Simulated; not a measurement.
# GeH3Se radical: single points with varied inputs, part 2 of 2

Gaussian basis; the settings change from run to run. Earlier steps stand in the parts before.

## 7. r2SCANh/cc-pVTZ-DK

Options: charge -1, multiplicity 1, D4 dispersion.

Contents of in.yaml:

```yaml
crystal:
  periodic: [false, false, false]
  atoms:
    - {symbol: Ge, position_ang: [-0.689492, -0.410779, 0.276227]}
    - {symbol: Se, position_ang: [0.635197, 1.451955, -0.274943]}
    - {symbol: H, position_ang: [0.167148, -1.698097, 0.171894]}
    - {symbol: H, position_ang: [-1.809085, -0.424334, -0.790830]}
    - {symbol: H, position_ang: [1.746332, 1.007556, 0.576252]}
basis:
  gaussian: {orbitals: cc-pVTZ-DK}
total_charge: -1
hamiltonian: {xc: {name: r2SCANh}, dispersion: d4}
output: {forces: true}
```

Started as:

```bash
dft run in.yaml --threads 2 --pin off --events-out ev --progress --plain --max-ram 32768MiB --backend cpu
```

What it wrote:

```text
Functional definition: r2SCANh
  name "r2SCANh"
  cite "Bursch, Neugebauer, Ehlert & Grimme, J. Chem. Phys. 156, 134105 (2022) doi:10.1063/5.0086040"
  cite "Furness, Kaplan, Ning, Perdew & Sun, J. Phys. Chem. Lett. 11, 8208 (2020) doi:10.1021/acs.jpclett.0c02405"
  cite "Furness, Kaplan, Ning, Perdew & Sun, J. Phys. Chem. Lett. 11, 9248 (2020) doi:10.1021/acs.jpclett.0c03077"
  parent r2scan
  parameter a = 0.1
  parameter k0 = 0.174
  parameter k1 = 0.065
  parameter a1 = 4.9479
  exchange = (1 - a)*r2scan_x(k0 = k0, k1 = k1, a1 = a1) + a*exact_x
  correlation = r2scan_c
971 factors; their error is unknown
mean field evaluation 1: about -123279.0360 eV, gradient 2.5e1 eV
mean field evaluation 2: about -123278.4995 eV, gradient 2.8e1 eV
mean field evaluation 4: about -123280.2939 eV, gradient 1.0e0 eV
mean field evaluation 8: about -123280.5244 eV, gradient 4.7e-2 eV
mean field evaluation 16: about -123280.5244 eV, gradient 2.4e-5 eV
mean field -123280.52436213 eV, -4530.4757077677 hartree, gradient 2.4e-5 eV, S^2 0.000000; 0 other end points of the search recorded, 0 dependent functions left out
the calculation of the forces begins
reference -123280.52437105 eV, -4530.4757080955 hartree; 35, 35 occupied and 93, 93 virtual orbitals, 971 factors
Total energy: -123280.55104832 eV, -4530.4766884669 hartree
Relativity: scalar
Atom 0 at    -0.689492    -0.410779     0.276227 Å, force    -1.605895    -0.532916     2.900643 eV/Å
Atom 1 at     0.635197     1.451955    -0.274943 Å, force     1.104627     0.924501    -0.900634 eV/Å
Atom 2 at     0.167148    -1.698097     0.171894 Å, force     0.409367    -0.329240    -1.045502 eV/Å
Atom 3 at    -1.809085    -0.424334    -0.790830 Å, force     0.261946    -0.139262    -0.965179 eV/Å
Atom 4 at     1.746332     1.007556     0.576252 Å, force    -0.170045     0.076917     0.010672 eV/Å
Dipole moment:     0.359715     0.347961    -0.147957 e Å
```

Wall time 5.5 s (2 threads, shared host).

Largest force 3.358 eV/Å.

## 8. B97M-V/6-31G*

This run has charge +1, multiplicity 1, a point charge of 2.00 e beside it.

Edit in.yaml of step 7 so:

```diff
@@ -9,5 +9,5 @@
 basis:
-  gaussian: {orbitals: cc-pVTZ-DK}
-total_charge: -1
-hamiltonian: {xc: {name: r2SCANh}, dispersion: d4}
+  gaussian: {orbitals: "6-31G*", point_charges: [{charge: 2.00, position_ang: [6.460, -0.897, -0.080]}]}
+total_charge: 1
+hamiltonian: {xc: {name: B97M-V}}
 output: {forces: true}
```

Same command.

What it wrote:

```text
Functional definition: B97M-V
  name "B97M-V"
  cite "Mardirossian & Head-Gordon, J. Chem. Phys. 142, 074111 (2015) doi:10.1063/1.4907719"
  cite "Becke, J. Chem. Phys. 107, 8554 (1997) doi:10.1063/1.475007"
  cite "Vydrov & Van Voorhis, J. Chem. Phys. 133, 244103 (2010) doi:10.1063/1.3521275"
  # Of w^i u^j: cxij and so on, Table III.
  parameter cx00 = 1.000
  parameter cx01 = 1.308
  parameter cx02 = 1.901
  parameter cx10 = 0.416
  parameter cx11 = 3.070
  parameter css00 = 1.000
  parameter css02 = -1.855
  parameter css10 = -5.668
  parameter css32 = -20.497
  parameter css42 = -20.364
  parameter cos00 = 1.000
  parameter cos01 = 1.573
  parameter cos03 = -6.298
  parameter cos10 = 2.535
  parameter cos32 = -6.427
  parameter b = 6.0
  parameter c = 0.01
  gx(w, u) = cx00 + cx01*u + cx02*u^2 + (cx10 + cx11*u)*w
  gss(w, u) = css00 + css02*u^2 + css10*w + (css32*w^3 + css42*w^4)*u^2
  gos(w, u) = cos00 + cos01*u + cos03*u^3 + cos10*w + cos32*w^3*u^2
  exchange = spin_sum(e_x_unif_s*gx(b97_w, b97_u_x))
  correlation = spin_sum(e_c_pw_mod_same_spin*gss(b97_w, b97_u_same))
      + integral(e_c_pw_mod_opposite_spin*gos(b97_w_opposite, b97_u_opposite)) + vv10(b, c)
867 factors; their error is unknown
mean field evaluation 1: about -121862.7471 eV, gradient 2.7e1 eV
mean field evaluation 2: about -121842.2458 eV, gradient 7.0e1 eV
mean field evaluation 4: about -121865.3409 eV, gradient 5.9e0 eV
mean field evaluation 8: about -121865.4758 eV, gradient 1.0e-1 eV
mean field evaluation 16: about -121865.4322 eV, gradient 1.7e-4 eV
mean field -121865.43224992 eV, -4478.4720318279 hartree, gradient 3.7e-5 eV, S^2 0.000000; 0 other end points of the search recorded, 0 dependent functions left out
the calculation of the forces begins
reference -121865.43229903 eV, -4478.4720336324 hartree; 34, 34 occupied and 42, 42 virtual orbitals, 867 factors
Total energy: -121865.43229903 eV, -4478.4720336324 hartree
Atom 0 at    -0.689492    -0.410779     0.276227 Å, force     0.675546     0.363574    -2.244205 eV/Å
Atom 1 at     0.635197     1.451955    -0.274943 Å, force    -1.040701    -0.299174     0.539723 eV/Å
Atom 2 at     0.167148    -1.698097     0.171894 Å, force    -0.098308     0.033838     0.935948 eV/Å
Atom 3 at    -1.809085    -0.424334    -0.790830 Å, force    -0.397034     0.146135     0.659391 eV/Å
Atom 4 at     1.746332     1.007556     0.576252 Å, force     0.283536    -0.125822     0.142510 eV/Å
Dipole moment:    -0.417686    -0.441287     0.239584 e Å
```

It took 5.5 s on 2 threads, shared host.

Largest force 2.372 eV/Å.

## 9. CAM-B3LYP/STO-3G

Set apart from the defaults: charge -1, multiplicity 1, density fitting with def2-universal-jkfit, high accuracy, the search for lower states set to full.

Edit in.yaml of step 8 so:

```diff
@@ -9,5 +9,7 @@
 basis:
-  gaussian: {orbitals: "6-31G*", point_charges: [{charge: 2.00, position_ang: [6.460, -0.897, -0.080]}]}
-total_charge: 1
-hamiltonian: {xc: {name: B97M-V}}
+  gaussian: {orbitals: STO-3G, fitting: {mean_field: def2-universal-jkfit}}
+total_charge: -1
+hamiltonian: {xc: {name: CAM-B3LYP}}
+accuracy: high
+scf: {lower_state_search: full}
 output: {forces: true}
```

Same command.

What it wrote:

```text
Functional definition: CAM-B3LYP
  name "CAM-B3LYP"
  cite "Yanai, Tew & Handy, Chem. Phys. Lett. 393, 51 (2004) doi:10.1016/j.cplett.2004.06.011"
  cite "Iikura, Tsuneda, Yanai & Hirao, J. Chem. Phys. 115, 3540 (2001) doi:10.1063/1.1383587"
  cite "Becke, Phys. Rev. A 38, 3098 (1988) doi:10.1103/PhysRevA.38.3098"
  cite "Lee, Yang & Parr, Phys. Rev. B 37, 785 (1988) doi:10.1103/PhysRevB.37.785"
  cite "Vosko, Wilk & Nusair, Can. J. Phys. 58, 1200 (1980) doi:10.1139/p80-159"
  parameter alpha = 0.19
  parameter beta = 0.46
  parameter omega = 0.33/bohr
  parameter ac = 0.81
  # Exact exchange under (alpha + beta erf(omega r))/r, Becke's under what is left of 1/r.
  exchange = (1 - alpha - beta)*b88_x + beta*b88_x_sr(omega) + alpha*exact_x + beta*exact_x_lr(omega)
  correlation = (1 - ac)*vwn5_c + ac*lyp_c
586 factors; integrals over basis functions are off by at most 1.8e-2 eV
586 factors; integrals over basis functions are off by at most 3.0e-9 eV
mean field evaluation 1: about -120537.7611 eV, gradient 8.7e0 eV
mean field evaluation 2: about -120537.7593 eV, gradient 8.7e0 eV
mean field evaluation 4: about -120538.1469 eV, gradient 5.4e-1 eV
mean field evaluation 8: about -120538.1489 eV, gradient 8.7e-3 eV
mean field evaluation 16: about -120538.1489 eV, gradient 7.2e-7 eV
mean field -120538.14889007 eV, -4429.6952680181 hartree, gradient 3.0e-8 eV, S^2 0.000000; 0 other end points of the search recorded, 0 dependent functions left out
the calculation of the forces begins
reference -120538.14890387 eV, -4429.6952685253 hartree; 35, 35 occupied and 4, 4 virtual orbitals, 586 factors
Total energy: -120538.14890387 eV, -4429.6952685253 hartree
Atom 0 at    -0.689492    -0.410779     0.276227 Å, force    -2.129456    -1.784396     1.719973 eV/Å
Atom 1 at     0.635197     1.451955    -0.274943 Å, force     0.918632    -0.389626    -0.636070 eV/Å
Atom 2 at     0.167148    -1.698097     0.171894 Å, force    -0.942997     2.113099    -1.440253 eV/Å
Atom 3 at    -1.809085    -0.424334    -0.790830 Å, force     2.601853    -0.228369     0.593550 eV/Å
Atom 4 at     1.746332     1.007556     0.576252 Å, force    -0.448032     0.289293    -0.237199 eV/Å
Dipole moment:     0.462956     0.251062    -0.272231 e Å
```

It took 2.3 s on 2 threads, shared host.

Largest force 3.268 eV/Å.

## 10. RPA/STO-3G

Edit in.yaml of step 9 so:

```diff
@@ -9,7 +9,5 @@
 basis:
-  gaussian: {orbitals: STO-3G, fitting: {mean_field: def2-universal-jkfit}}
-total_charge: -1
-hamiltonian: {xc: {name: CAM-B3LYP}}
-accuracy: high
-scf: {lower_state_search: full}
-output: {forces: true}
+  gaussian: {orbitals: STO-3G}
+magnetization: {spin_polarized: true, initial_magnetization: 1}
+hamiltonian: {xc: {name: PBE0}}
+correlation: {method: rpa}
```

Same command.

What it wrote:

```text
Functional definition: PBE0
  name "PBE0"
  cite "Adamo & Barone, J. Chem. Phys. 110, 6158 (1999) doi:10.1063/1.478522"
  cite "Perdew, Burke & Ernzerhof, Phys. Rev. Lett. 77, 3865 (1996) doi:10.1103/PhysRevLett.77.3865"
  parent pbe
  parameter a = 0.25
  parameter kappa = 0.804
  parameter beta = 0.06672455060314922
  exchange = (1 - a)*pbe_x(kappa = kappa, mu = beta*pi^2/3) + a*exact_x
  correlation = pbe_c(beta = beta)
396 factors; integrals over basis functions are off by at most 2.3e-5 eV
mean field evaluation 1: about -120515.6333 eV, gradient 3.3e1 eV
mean field evaluation 2: about -120515.6195 eV, gradient 3.3e1 eV
mean field evaluation 4: about -120525.5876 eV, gradient 8.9e0 eV
mean field evaluation 8: about -120526.4544 eV, gradient 6.7e-2 eV
mean field evaluation 16: about -120526.4536 eV, gradient 3.0e-5 eV
mean field evaluation 32: about -120526.0322 eV, gradient 2.7e0 eV
mean field -120526.45361418 eV, -4429.2654745568 hartree, gradient 1.8e-6 eV, S^2 0.751440; 1 other end points of the search recorded, 0 dependent functions left out
18 core orbitals not correlated: weight in the atoms' cores, before any rotation towards them, 1.000 or more for the frozen orbitals, at most 0.000 for the correlated occupied ones
reference -120465.02774487 eV, -4427.0081154954 hartree; 17, 16 occupied and 4, 5 virtual orbitals, 396 factors
Total energy: -120468.34841118 eV, -4427.1301477315 hartree
```

Run time: 3 s. Hardware: 2 threads, shared host.

⟨S²⟩ 0.751.

## 11. All runs side by side

```csv
level,charge,multiplicity,geometry,functions,energy (eV),time
r2SCAN50/def2-mTZVP,0,2,shaken,81,-121914.027,6 s
wB97/ANO-RCC-VTZP,0,2,relaxed,128,-123292.023,15 s
CAM-B3LYP/ANO-RCC-VTZP,0,2,shaken,128,-123288.688,14 s
rPW86-PBE/aug-pcseg-2,0,4,relaxed,187,-121951.538,70 s
PBE-QIDH/def2-TZVP,1,1,relaxed,114,-121875.427,8.5 s
r2SCANh/cc-pVTZ-DK,-1,1,relaxed,128,-123280.551,5.5 s
B97M-V/6-31G*,1,1,"relaxed, point charge",76,-121865.432,5.5 s
CAM-B3LYP/STO-3G,-1,1,relaxed,39,-120538.149,2.3 s
RPA/STO-3G,0,2,relaxed,39,-120468.348,3 s
```

## 12. Outcome

This closing draws on all 2 parts.

```
                                         quantity                        value
                                             runs                            9
                                         quickest      CAM-B3LYP/STO-3G, 2.3 s
                                          slowest  rPW86-PBE/aug-pcseg-2, 70 s
spread of total energies, same state and geometry                    2823.7 eV
```

rPW86-PBE/aug-pcseg-2 took 30 times as long as CAM-B3LYP/STO-3G. The jobs differ in tasks and options as well as level. The totals spread over 2824 eV; they can't be compared across methods or bases. Some of these runs are scalar-relativistic and others not, which shifts the totals of all-electron atoms past neon by eV; core potentials, where a basis has them, take the core out of the total altogether. At the PBE0-D4/def2-TZVP geometry and in the same state, runs without warnings or point charges leave forces up to 0.33 eV/Å (wB97/ANO-RCC-VTZP), against 2.0 eV/Å where the atoms were moved.
